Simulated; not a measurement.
# LiGd2As2: from a guess to a relaxed structure

Where does this trial cell of LiGd2As2 go when cell and atoms are let free?

Program: an electronic-structure code. Level of theory: DFT PBE, scalar-relativistic, plane waves, PAW. These are calculated values, not measurements.

### 1 The starting structure

It takes space group P4/mmm (No. 123, tetragonal). The conventional cell has a = 4.371 Å, b = 4.371 Å, c = 5.778 Å, α = 90.00°, β = 90.00°, γ = 90.00°. Around Li (site symmetry 4/mmm) lie 8 Gd at 3.48 Å and 8 As at 3.62 Å. Around Gd (site symmetry 4mm) lie 4 As at 2.54 Å and 1 Gd at 2.60 Å. 

Structure file:

```cif
data_structure
_symmetry_space_group_name_H-M 'P4/mmm'
_symmetry_Int_Tables_number 123
_cell_length_a 4.3705
_cell_length_b 4.3705
_cell_length_c 5.7781
_cell_angle_alpha 90.000
_cell_angle_beta 90.000
_cell_angle_gamma 90.000
_cell_volume 110.37
loop_
_atom_site_label
_atom_site_type_symbol
_atom_site_symmetry_multiplicity
_atom_site_Wyckoff_symbol
_atom_site_fract_x
_atom_site_fract_y
_atom_site_fract_z
_atom_site_occupancy
Li1 Li 1 a 0.00000 0.00000 0.00000 1
Gd1 Gd 2 h 0.50000 0.50000 0.72471 1
As1 As 2 e 0.50000 0.00000 0.50000 1
```

A structure generator made this guess: species swapped into a database cell of BaAs2Pd2 (P4/mmm, No. 123), with Li on the Ba sites, Gd on the As sites and As on the Pd sites. Its size is a rough estimate.

### 2 The guess as it stands, on a coarse mesh

File input.yaml:

```yaml
crystal:
  lattice:
    - [4.37052948, 0.0, 0.0]
    - [0.0, 4.37052948, 0.0]
    - [0.0, 0.0, 5.77805504]
  atoms:
    - { symbol: Li, position: [0.0, 0.0, 0.0] }
    - { symbol: Gd, position: [0.5, 0.5, 0.72470683], spin: 7.0 }
    - { symbol: Gd, position: [0.5, 0.5, 0.27529317], spin: 7.0 }
    - { symbol: As, position: [0.5, 0.0, 0.5] }
    - { symbol: As, position: [0.0, 0.5, 0.5] }
basis:
  ecutwfc: 420
kpoints:
  mp_grid: { grid: [4, 4, 4] }
hamiltonian:
  xc: pbe
scf:
  occupations: { method: gaussian, width: 0.1 }
  lower_state_search: "off"
output:
  forces: true
  stress: true
  eigenvalues: true
  populations: true
magnetization:
  spin_polarized: true
```

On the command line:

```console
$ dft run input.yaml --threads 1 --pin off --max-ram 2048MiB --backend cpu --events-out ev --progress --plain --runs-dir out
```

What it wrote, cut to the lines that bear on the results:

```text
[...]
SCF converged after 16 iterations
Magnetization: 14.3608 μB (41.6804 up, 27.3196 down)
Absolute magnetization: 14.5507 μB (∫|ρ↑−ρ↓|, with the PAW one-centre terms)
Spin contamination: 0.1876 ħ² per cell (⟨S²⟩ above its minimum at these occupations)
Per-site moments (μB) at R_I (Å): [(0.01569794564711264, 1.4337541287136906), (6.871964598989146, 1.0485245777275107), (6.8719645989891465, 1.0485245777275107), (-0.037376404526131286, 1.0485245777275107), (-0.03737640452612983, 1.0485245777275107)]
Free energy (F): -28579.950491 eV
[...]
E sigma→0 (E₀):  -28579.939964 eV
Entropy (-TS):   -0.021053 eV (-4.211 meV/atom)
Fermi energy:    11.927230 eV
[...]
  atom   2  Gd     0.00000000     0.00000000     5.48565131
  atom   3  Gd     0.00000000     0.00000000    -5.48565131
  atom   4  As    -0.00000000     0.00000000     0.00000000
  atom   5  As     0.00000000     0.00000000     0.00000000
[...]
--- Stress (GPa, compression-positive) ---
       27.936588       0.000000       0.000000
        0.000000      27.936588       0.000000
        0.000000       0.000000      26.377133
  P = ⅓ Tr σ = 27.4168 GPa (274.168 kbar)
--- Band table (eV; the first three rows and the last of 36) ---
[...]
--- Löwdin populations: 5 sites ---
  site symbol       q [e]    m [muB]
     0     Li      2.5748    -0.0134
     1     Gd     18.1935     7.2397
     2     Gd     18.1935     7.2397
     3     As     14.9064    -0.0534
     4     As     14.9064    -0.0534
  spilling = 0.003265 (of n_electrons = 69.000000)
```

Wall time 9.9 s (1 thread of Intel Xeon 6975P-C (Granite Rapids), shared host); peak memory 0.52 GiB.

Per atom:

| atom | moment in the atom's sphere (μB) | Löwdin electrons |
| --- | --- | --- |
| Li1 | 0.02 | 2.57 |
| Gd2 | 6.87 | 18.19 |
| Gd3 | 6.87 | 18.19 |
| As4 | -0.04 | 14.91 |
| As5 | -0.04 | 14.91 |

The Löwdin counts miss 0.23 of the 69 electrons, which the atomic orbitals do not span, so they are no charges.

The probe gives pressure 27.4 GPa, largest force 5.49 eV/Å, gap on this mesh none (metal). A guess like this is first relaxed loosely on the coarse mesh.

### 3 Rough relaxation on the coarse mesh

Edit input.yaml of step 2 so:

```diff
@@ -27 +27,6 @@
   spin_polarized: true
+relax:
+  adjacent_minimum: "off"
+  f_tol: 0.04
+  max_steps: 70
+  cell: { stress_tol: 0.4 }
```

On the command line:

```console
$ dft run input.yaml --threads 1 --pin off --max-ram 2048MiB --backend cpu --events-out ev --progress --plain --runs-dir out
```

What it wrote:

```text
Warning: RAYON_NUM_THREADS=1 ignored (pool sized by the plan → 1); use --threads N
Gd: projections on atomic orbitals take those of the free atom [Kr 4d10] 4f7 5s2 5p6 5d1 6s2, of charge +0.00 (hamiltonian.pseudopotentials.projection_atoms); the dataset's partial waves leave at most 2.5e-4 of an orbital's norm unspanned inside its sphere
Engine: dft, x86_64-unknown-linux-gnu
Pseudopotentials: kind: paw
Pseudopotential: Li, paw, valence charge 3, recommended cutoff 420 eV (normal), Li.paw
Pseudopotential: Gd, paw, valence charge 18, recommended cutoff 420 eV (normal), Gd.paw
Pseudopotential: As, paw, valence charge 15, recommended cutoff 420 eV (normal), As.paw
Functional definition: PBE
  parameter kappa = 0.804
  parameter beta = 0.06672455060314922
  exchange = pbe_x(kappa = kappa, mu = beta*pi^2/3)
  correlation = pbe_c(beta = beta)
Crystal: 5 atoms, lattice volume = 110.370 Å³
Basis set: ecut = 420 eV, 2147 PW (Γ), exchange–correlation on 60×60×80 points (8 copies of the dense FFT grid, shifted against one another)
Bands: 50, of which v1, the nominal top of the filled ones, is band 35 counted from 1 (34 counted from 0)
Symmetry: 16 space group operations
Space group: P4/mmm (ITA 123), of the structure as read, at distance tolerance 4.8e-5 Å
Magnetic group: BNS 123.339 (UNI 999), of the structure as read, at distance tolerance 4.8e-5 Å
k-points: 18 of 64
Non-local potential: Li, projectors of the file, l = 0: 3, l = 1: 2, l = 2: 1
Non-local potential: Gd, projectors of the file, l = 0: 3, l = 1: 2, l = 2: 2, l = 3: 3
Non-local potential: As, projectors of the file, l = 0: 2, l = 1: 2, l = 2: 3, l = 3: 1
PAW form: soft (Blöchl's): semilocal exchange-correlation on the pseudo side does not see the compensation charge
PAW one-centre angular grid: Li, 110 points (default); XC on 64 Gauss nodes
PAW one-centre angular grid: Gd, 590 points (default); XC on 64 Gauss nodes
PAW one-centre angular grid: As, 590 points (default); XC on 64 Gauss nodes
Initial density: superposition of atomic densities (chi_scale 0.1, normalization cell, long waves kept (reshape's long-wave potential 0.10 eV rms))
Starting moments: Σ|m| = 14 μB on 2 of 5 sites
Initial wavefunctions: pseudopotential atomic-orbital guess
Functional: x = pbe(κ = 0.804, μ = 0.2195149727645171), c = pbe(β = 0.06672455060314922)
SCF iter   1: F=—  HF=-28579.692156 eV  |F-HF|=—  |Δ(HF+E_count)|=         —  Δρ=1.90e-1 (↑1.90e-1 ↓8.86e-2)  dr2=5.41e1  dr2_m=1.45e1  M=11.835 μB ∫|m|=11.951 μB  β_m=0.12  ethr=3.10e-3  ⟨swp⟩=6.0  Hψ=7451  notcnv=0  defer=1
Mixer restart at iter 1: flushing history
preconditioner: auto → Kerker (q_TF=auto, 2.523 Å⁻¹)  [metal: Δε(μ)=0.014 eV  Ē_g=10.356 eV  σ=0.100 eV  W_gap=0.08  n_scr=28 (ndim 8)  ℏωp=22.9 eV  f_vac=0.000  D(μ)=8.02/eV (n_scr^D=98)]
spin=Collinear: Kerker preconditioning applied to the charge; magnetization (m = ρ↑ − ρ↓) channel mixes plain (no charge-response kernel on spin).
SCF iter   2: F=—  HF=-28577.751877 eV  |F-HF|=—  |Δ(HF+E_count)|=    1.94e0  Δρ=1.76e-1 (↑1.57e-1 ↓1.76e-1)  dr2=6.96e0  dr2_m=2.74e1  M=13.994 μB ∫|m|=14.212 μB  β_m=0.89  ethr=3.10e-3  ⟨swp⟩=3.7  Hψ=3681  notcnv=0  defer=146
Mixer restart at iter 2: flushing history
SCF iter   3: F=—  HF=-28573.415050 eV  |F-HF|=—  |Δ(HF+E_count)|=    4.34e0  Δρ=3.89e-2 (↑3.54e-2 ↓3.89e-2)  dr2=5.12e0  dr2_m=9.53e-1  M=13.806 μB ∫|m|=13.987 μB  β_m=1.00  ethr=3.10e-3  ⟨swp⟩=2.7  Hψ=3773  notcnv=0  defer=134
SCF iter   4: F=—  HF=-28575.172933 eV  |F-HF|=—  |Δ(HF+E_count)|=    1.76e0  Δρ=4.25e-2 (↑7.59e-3 ↓4.25e-2)  dr2=2.38e0  dr2_m=3.97e-1  M=14.396 μB ∫|m|=14.575 μB  β_m=1.00  ethr=3.10e-3  ⟨swp⟩=4.0  Hψ=3657  notcnv=0  defer=137
SCF iter   5: F=—  HF=-28576.809506 eV  |F-HF|=—  |Δ(HF+E_count)|=    1.64e0  Δρ=1.63e-2 (↑1.17e-2 ↓1.63e-2)  dr2=9.31e-1  dr2_m=7.44e-3  M=14.471 μB ∫|m|=14.640 μB  β_m=1.00  ethr=3.10e-3  ⟨swp⟩=2.7  Hψ=2969  notcnv=0  defer=130
SCF iter   6: F=—  HF=-28578.367133 eV  |F-HF|=—  |Δ(HF+E_count)|=    1.56e0  Δρ=1.28e-2 (↑3.05e-3 ↓1.28e-2)  dr2=3.65e-1  dr2_m=3.54e-2  M=14.125 μB ∫|m|=14.298 μB  β_m=0.30  ethr=1.35e-3  ⟨swp⟩=3.2  Hψ=3738  notcnv=0  defer=130
Mixer restart at iter 6: flushing history
spin-set hold released at iteration 6 (site moments contracting): the magnetisation degrees of freedom join the quasi-Newton model from the next iteration; the mixer history was flushed
SCF iter   7: F=—  HF=-28579.128641 eV  |F-HF|=—  |Δ(HF+E_count)|=   7.62e-1  Δρ=5.42e-3 (↑3.99e-3 ↓5.42e-3)  dr2=8.23e-2  dr2_m=1.64e-3  M=14.401 μB ∫|m|=14.583 μB  β_m=0.63  ethr=5.29e-4  ⟨swp⟩=2.7  Hψ=3308  notcnv=0  defer=132
SCF iter   8: F=—  HF=-28580.618441 eV  |F-HF|=—  |Δ(HF+E_count)|=    1.49e0  Δρ=5.17e-2 (↑1.27e-2 ↓5.17e-2)  dr2=4.30e0  dr2_m=4.34e-1  M=13.629 μB ∫|m|=13.758 μB  β_m=0.44  ethr=1.19e-4  ⟨swp⟩=3.7  Hψ=4356  notcnv=0  defer=132  recentre
SCF iter   9: F=—  HF=-28579.949407 eV  |F-HF|=—  |Δ(HF+E_count)|=   6.69e-1  Δρ=5.00e-3 (↑1.12e-3 ↓5.00e-3)  dr2=2.79e-2  dr2_m=6.67e-3  M=14.442 μB ∫|m|=14.620 μB  β_m=0.53  ethr=1.19e-4  ⟨swp⟩=4.1  Hψ=4731  notcnv=0  defer=133
SCF iter  10: F=—  HF=-28579.951597 eV  |F-HF|=—  |Δ(HF+E_count)|=   2.19e-3  Δρ=2.99e-3 (↑6.93e-4 ↓2.99e-3)  dr2=1.01e-2  dr2_m=2.63e-3  M=14.432 μB ∫|m|=14.613 μB  β_m=0.76  ethr=4.04e-5  ⟨swp⟩=1.4  Hψ=2010  notcnv=0  defer=130
SCF iter  11: F=—  HF=-28579.950331 eV  |F-HF|=—  |Δ(HF+E_count)|=   1.27e-3  Δρ=4.06e-4 (↑2.17e-4 ↓4.06e-4)  dr2=7.18e-4  dr2_m=2.96e-5  M=14.396 μB ∫|m|=14.582 μB  β_m=0.88  ethr=1.46e-5  ⟨swp⟩=2.2  Hψ=2741  notcnv=0  defer=130
SCF iter  12: F=—  HF=-28579.950469 eV  |F-HF|=—  |Δ(HF+E_count)|=   1.39e-4  Δρ=3.22e-4 (↑1.54e-4 ↓3.22e-4)  dr2=3.96e-4  dr2_m=1.55e-5  M=14.382 μB ∫|m|=14.570 μB  β_m=0.94  ethr=1.04e-6  ⟨swp⟩=2.6  Hψ=2762  notcnv=0  defer=130
SCF iter  13: F=—  HF=-28579.950521 eV  |F-HF|=—  |Δ(HF+E_count)|=   5.16e-5  Δρ=2.30e-4 (↑7.04e-5 ↓2.30e-4)  dr2=8.93e-5  dr2_m=1.12e-5  M=14.368 μB ∫|m|=14.559 μB  β_m=0.78  ethr=5.75e-7  ⟨swp⟩=2.0  Hψ=2813  notcnv=0  defer=130
SCF iter  14: F=—  HF=-28579.950497 eV  |F-HF|=—  |Δ(HF+E_count)|=   2.43e-5  Δρ=2.22e-4 (↑5.33e-5 ↓2.22e-4)  dr2=4.45e-5  dr2_m=1.68e-5  M=14.364 μB ∫|m|=14.557 μB  β_m=0.89  ethr=1.29e-7  ⟨swp⟩=2.0  Hψ=2857  notcnv=0  defer=130
SCF iter  15: F=—  HF=-28579.950491 eV  |F-HF|=—  |Δ(HF+E_count)|=   5.15e-6  Δρ=5.07e-5 (↑1.02e-5 ↓5.07e-5)  dr2=3.44e-6  dr2_m=4.92e-7  M=14.362 μB ∫|m|=14.556 μB  β_m=0.85  ethr=6.46e-8  ⟨swp⟩=2.0  Hψ=2885  notcnv=0  defer=130
SCF iter  16: F=-28579.950491 eV  HF=-28579.950491 eV  |F-HF|=8.66e-8  |Δ(HF+E_count)|=   4.25e-7  Δρ=6.15e-6 (↑4.55e-6 ↓6.15e-6)  dr2=5.21e-8  dr2_m=1.95e-8  M=14.361 μB ∫|m|=14.555 μB  ethr=1.45e-10  ⟨swp⟩=11.3  Hψ=9974  notcnv=0
SCF 1 converged in 16 iterations: F = -28579.950491 eV  dr2 = 5.21e-8
relax step   1: F+E_penalty+E_count = -28579.95049115 eV  Δ(F+E_penalty+E_count) = +0.000e0 eV  max|allowed force component| = 5.486e0 eV/Å  Δτ_max = 0.0000 Å  P = +27.417 GPa  Ω = 110.370 Å³  (16 SCF iters, dr2 threshold 1.00e-7 eV, accepted)
[... from here on, the SCF cycles and remarks between the steps are left out ...]
relax step   2: F+E_penalty+E_count = -28582.54472687 eV  Δ(F+E_penalty+E_count) = -2.594e0 eV  max|allowed force component| = 1.102e0 eV/Å  Δτ_max = 0.1732 Å  P = +6.756 GPa  Ω = 125.374 Å³  energy of the carried Pulay correction = -2.999e-3 eV  (13 SCF iters, dr2 threshold 5.00e-7 eV, accepted)
relax step   3: F+E_penalty+E_count = -28582.94297495 eV  Δ(F+E_penalty+E_count) = -3.982e-1 eV  max|allowed force component| = 2.183e-1 eV/Å  Δτ_max = 0.0381 Å  P = +2.478 GPa  Ω = 131.283 Å³  energy of the carried Pulay correction = -4.078e-3 eV  (12 SCF iters, dr2 threshold 5.00e-7 eV, accepted)
relax step   4: F+E_penalty+E_count = -28583.16151936 eV  Δ(F+E_penalty+E_count) = -2.185e-1 eV  max|allowed force component| = 2.942e-1 eV/Å  Δτ_max = 0.0051 Å  P = +0.788 GPa  Ω = 135.100 Å³  energy of the carried Pulay correction = -4.748e-3 eV  (11 SCF iters, dr2 threshold 5.00e-7 eV, accepted)
relax step   5: F+E_penalty+E_count = -28583.34162322 eV  Δ(F+E_penalty+E_count) = -1.801e-1 eV  max|allowed force component| = 7.650e-3 eV/Å  Δτ_max = 0.0442 Å  P = +0.668 GPa  Ω = 138.035 Å³  energy of the carried Pulay correction = -5.250e-3 eV  (12 SCF iters, dr2 threshold 5.00e-7 eV, accepted)
relax step   6: F+E_penalty+E_count = -28583.40596562 eV  Δ(F+E_penalty+E_count) = -6.434e-2 eV  max|allowed force component| = 3.365e-2 eV/Å  Δτ_max = 0.0122 Å  P = -0.561 GPa  Ω = 139.294 Å³  energy of the carried Pulay correction = -5.461e-3 eV  (10 SCF iters, dr2 threshold 5.00e-7 eV, accepted)
relax step   7: F+E_penalty+E_count = -28583.41760042 eV  Δ(F+E_penalty+E_count) = -1.163e-2 eV  max|allowed force component| = 1.258e-4 eV/Å  Δτ_max = 0.0170 Å  P = -0.487 GPa  Ω = 137.060 Å³  energy of the carried Pulay correction = -5.084e-3 eV  (11 SCF iters, dr2 threshold 5.00e-7 eV, accepted)
relax step   8: F+E_penalty+E_count = -28583.41880473 eV  Δ(F+E_penalty+E_count) = -1.204e-3 eV  max|allowed force component| = 2.165e-2 eV/Å  Δτ_max = 0.0423 Å  P = +0.185 GPa  Ω = 130.494 Å³  energy of the carried Pulay correction = -3.937e-3 eV  (12 SCF iters, dr2 threshold 5.00e-7 eV, accepted)
relax step   9: F+E_penalty+E_count = -28583.42635117 eV  Δ(F+E_penalty+E_count) = -7.546e-3 eV  max|allowed force component| = 6.005e-3 eV/Å  Δτ_max = 0.0207 Å  P = -0.032 GPa  Ω = 133.537 Å³  energy of the carried Pulay correction = -4.476e-3 eV  (12 SCF iters, dr2 threshold 5.00e-7 eV, accepted)
relax step  10: F+E_penalty+E_count = -28583.56147780 eV  Δ(F+E_penalty+E_count) = -1.351e-1 eV  max|allowed force component| = 2.209e-2 eV/Å  Δτ_max = 0.0000 Å  P = +1.347 GPa  Ω = 133.537 Å³  stress off target by 3.42e0 GPa  SCF on the basis re-selected at this cell (its energy is not comparable with the rows above)  (9 SCF iters)
relax step  11: F+E_penalty+E_count = -28583.63343008 eV  Δ(F+E_penalty+E_count) = -7.195e-2 eV  max|allowed force component| = 8.217e-3 eV/Å  Δτ_max = 0.0096 Å  P = +0.623 GPa  Ω = 135.129 Å³  energy of the carried Pulay correction = -2.208e-4 eV  (10 SCF iters, dr2 threshold 5.00e-7 eV, accepted)
relax step  12: F+E_penalty+E_count = -28583.66352567 eV  Δ(F+E_penalty+E_count) = -3.010e-2 eV  max|allowed force component| = 6.088e-2 eV/Å  Δτ_max = 0.0204 Å  P = +0.108 GPa  Ω = 137.068 Å³  energy of the carried Pulay correction = -5.341e-4 eV  (9 SCF iters, dr2 threshold 5.00e-7 eV, accepted)
relax step  13: F+E_penalty+E_count = -28583.65881436 eV  Δ(F+E_penalty+E_count) = +4.711e-3 eV  max|allowed force component| = 1.995e-1 eV/Å  Δτ_max = 0.0291 Å  P = -0.478 GPa  Ω = 136.518 Å³  energy of the carried Pulay correction = -4.323e-4 eV  (11 SCF iters, dr2 threshold 2.32e-7 eV, rejected (line search))
relax step  14: F+E_penalty+E_count = -28583.66453216 eV  Δ(F+E_penalty+E_count) = -1.006e-3 eV  max|allowed force component| = 4.730e-4 eV/Å  Δτ_max = 0.0081 Å  P = +0.015 GPa  Ω = 136.635 Å³  energy of the carried Pulay correction = -4.546e-4 eV  (14 SCF iters, accepted)
relax step  15: F+E_penalty+E_count = -28583.66637356 eV  Δ(F+E_penalty+E_count) = -1.841e-3 eV  max|allowed force component| = 2.278e-4 eV/Å  Δτ_max = 0.0000 Å  P = +0.034 GPa  Ω = 136.635 Å³  stress off target by 1.05e-1 GPa  SCF on the basis re-selected at this cell (its energy is not comparable with the rows above)  (7 SCF iters)
basis re-selected at this cell: Δ(F+E_penalty+E_count) = -1.841e-3 eV, ΔP = +0.019 GPa vs the last step (what re-selecting the basis moved, of the pressure what is left beyond the Pulay correction that the steps carried, after the strain that the cell walked since its last selection, with what the two solves' SCF thresholds leave and, on support functions, any second-order correction that the steps lacked; it is no measure of the basis error at this ecutwfc). The dense FFT grid was sized anew with the basis: this SCF ran on 30×30×54 points, the steps before it on 30×30×48, so part of this shift can come from that change (see relax.cell in the input reference). This SCF's stress stands 1.05e-1 GPa from its target on what of the cell is left free (relax.cell.stress_tol is 4.00e-1 GPa) and its largest allowed force component is 2.28e-4 eV/Å (relax.f_tol is 4.00e-2 eV/Å): within both
SCF converged after 7 iterations
Magnetization: 13.8622 μB (41.4311 up, 27.5689 down)
Absolute magnetization: 14.2901 μB (∫|ρ↑−ρ↓|, with the PAW one-centre terms)
Spin contamination: 0.2323 ħ² per cell (⟨S²⟩ above its minimum at these occupations)
Per-site moments (μB) at R_I (Å): [(4.962970334530471e-7, 1.4533974275739467), (6.877996099243235, 1.1896343199923338), (6.877996099243237, 1.189634319992334), (-0.08452039628428523, 1.1896343199923338), (-0.08452039628428666, 1.1896343199923338)]
Free energy (F): -28583.666374 eV
Harris-Foulkes:  -28583.666374 eV  (|F-HF|=2.91e-10)
Internal energy: -28583.645282 eV  (E = F + TS)
E sigma→0 (E₀):  -28583.655828 eV
Entropy (-TS):   -0.021091 eV (-4.218 meV/atom)
Fermi energy:    9.256617 eV
--- Per-component energies (eV) ---
  E_band       = -737.899141
  E_kinetic    = 1028.665068
  E_local      = -10399.205321  (includes V_loc(G=0)·N_el)
  E_nonlocal   = -788.419258
  E_hartree    = 4928.234845
  E_xc         = -633.296761
  E_vxc        = -675.119152  (∫ρ·V_xc dr)
  E_paw        = -16593.616303  (= ΣΔE_a)
  E_vpaw       = 239.710121  (= ΣTr[D̂ρ^β])
  E_aug_tail   = 0.000034  (compensation charges beyond the density's cutoff)
  E_ewald      = -6126.007586
  E_smearing   = -0.021091  (= −TS)
  E_closure    = 0.000000  (closes the sum)
  Σ components = -28583.666374   (vs F -28583.666374, Δ=0.00e0)
--- Forces (eV/Å), atoms counted from 1 ---
  atom   1  Li    -0.00000000    -0.00000000     0.00000000
  atom   2  Gd     0.00000000     0.00000000    -0.00022781
  atom   3  Gd     0.00000000     0.00000000     0.00022781
  atom   4  As    -0.00000000     0.00000000     0.00000000
  atom   5  As     0.00000000     0.00000000     0.00000000
  max |Σ_I F_I| component: 1.16e-29 eV/Å
--- Stress (GPa, compression-positive) ---
       -0.001479       0.000000       0.000000
        0.000000      -0.001479       0.000000
        0.000000       0.000000       0.105408
  P = ⅓ Tr σ = 0.0342 GPa (0.342 kbar)
--- Band table (eV; the first three rows and the last of 36) ---
  k-point 0 ↑: bands = ["-37.2017", "-36.0191", "-36.0095", "-26.4205", "-26.4153", "-26.3928", "-26.3625", "-26.3113", "-26.3113", "-26.2744", "-26.2744", "-26.2527", "-26.2312", "-13.6719", "-13.4554", "-13.4554", "-13.4245", "-13.4245", "-13.4187", "-3.1617", "0.7069", "4.5153", "4.5153", "4.5221", "4.6183", "4.6321", "4.6371", "4.6371", "4.6443", "4.6443", "4.6654", "4.6785", "4.6911", "4.6911", "4.7560", "4.9841", "5.5733", "5.5733", "6.5808", "7.2569", "8.5064", "10.3223", "10.8641", "10.8641", "10.9131", "11.6487", "11.6487", "11.7794", "12.2711", "13.0527"]
[... 3 lines left out ...]
--- Relaxed structure (13 steps of the walk, 12 accepted, 2 SCFs on fresh bases) ---
  F+E_penalty+E_count = -28583.66637356 eV   max|allowed force component| = 2.278e-4 eV/Å   (the final SCF, on the basis selected at the relaxed cell)
  cell:  # Å, volume = 136.6351 Å³
    - [4.201728983910637, 0.0, 0.0]
    - [0.0, 4.201728983910637, 0.0]
    - [0.0, 0.0, 7.739382809420339]
  atoms:
    - { symbol: Li, position: [7.904389739397445e-35, -4.027933795773087e-35, -3.0022619444912855e-19] }
    - { symbol: Gd, position: [0.49999999999999994, 0.49999999999999994, 0.7552857726347486] }
    - { symbol: Gd, position: [0.49999999999999994, 0.49999999999999994, 0.24471422736525106] }
    - { symbol: As, position: [0.49999999999999994, -1.2049374602740004e-35, 0.49999999999999994] }
    - { symbol: As, position: [-3.22372410800164e-34, 0.49999999999999994, 0.49999999999999994] }
--- Löwdin populations: 5 sites ---
  site symbol       q [e]    m [muB]
     0     Li      2.8425    -0.0329
     1     Gd     17.8250     7.0616
     2     Gd     17.8250     7.0616
     3     As     15.1150    -0.1140
     4     As     15.1150    -0.1140
  spilling = 0.004020 (of n_electrons = 69.000000)
```

It took 2.5 min on 1 thread of Intel Xeon 6975P-C (Granite Rapids), shared host; peak memory 0.57 GiB.

Step by step:

```csv
step,E - E(step 1) (eV/cell),largest force component (eV/Å),pressure (GPa),volume (Å³)
1,0.0000,5.4857,27.42,110.37
2,-2.5942,1.1022,6.76,125.37
3,-2.9925,0.2183,2.48,131.28
4,-3.2110,0.2942,0.79,135.10
5,-3.3911,0.0076,0.67,138.04
6,-3.4555,0.0336,-0.56,139.29
7,-3.4671,0.0001,-0.49,137.06
8,-3.4683,0.0216,0.19,130.49
9,-3.4759,0.0060,-0.03,133.54
10,-3.6110,0.0221,1.35,133.54
11,-3.6829,0.0082,0.62,135.13
12,-3.7130,0.0609,0.11,137.07
13,-3.7083,0.1995,-0.48,136.52
14,-3.7140,0.0005,0.02,136.64
15,-3.7159,0.0002,0.03,136.64
```

Step 1 is the start. Steps 10, 15 each repeat the geometry before them on a plane-wave basis chosen anew, so the energy can jump there without any move. Step 13 was tried and not accepted.

|  | before | after | change |
| --- | --- | --- | --- |
| a (Å) | 4.371 | 4.202 | -3.9 % |
| b (Å) | 4.371 | 4.202 | -3.9 % |
| c (Å) | 5.778 | 7.739 | +33.9 % |
| volume (Å³/atom) | 22.07 | 27.33 | +23.8 % |
| shortest distance (Å) | 2.542 | 2.884 | +13.5 % |
| space group (0.01 Å) | P4/mmm | P4/mmm | same |

The run keeps the 16 symmetry operations of the start, so it could not have lowered the symmetry.

Site by site:

| atom | moment in the atom's sphere (μB) | Löwdin electrons |
| --- | --- | --- |
| Li1 | 0.00 | 2.84 |
| Gd2 | 6.88 | 17.82 |
| Gd3 | 6.88 | 17.82 |
| As4 | -0.08 | 15.12 |
| As5 | -0.08 | 15.12 |

The Löwdin counts miss 0.28 of the 69 electrons, which the atomic orbitals do not span, so they are no charges.

[end of part 1 of 3]
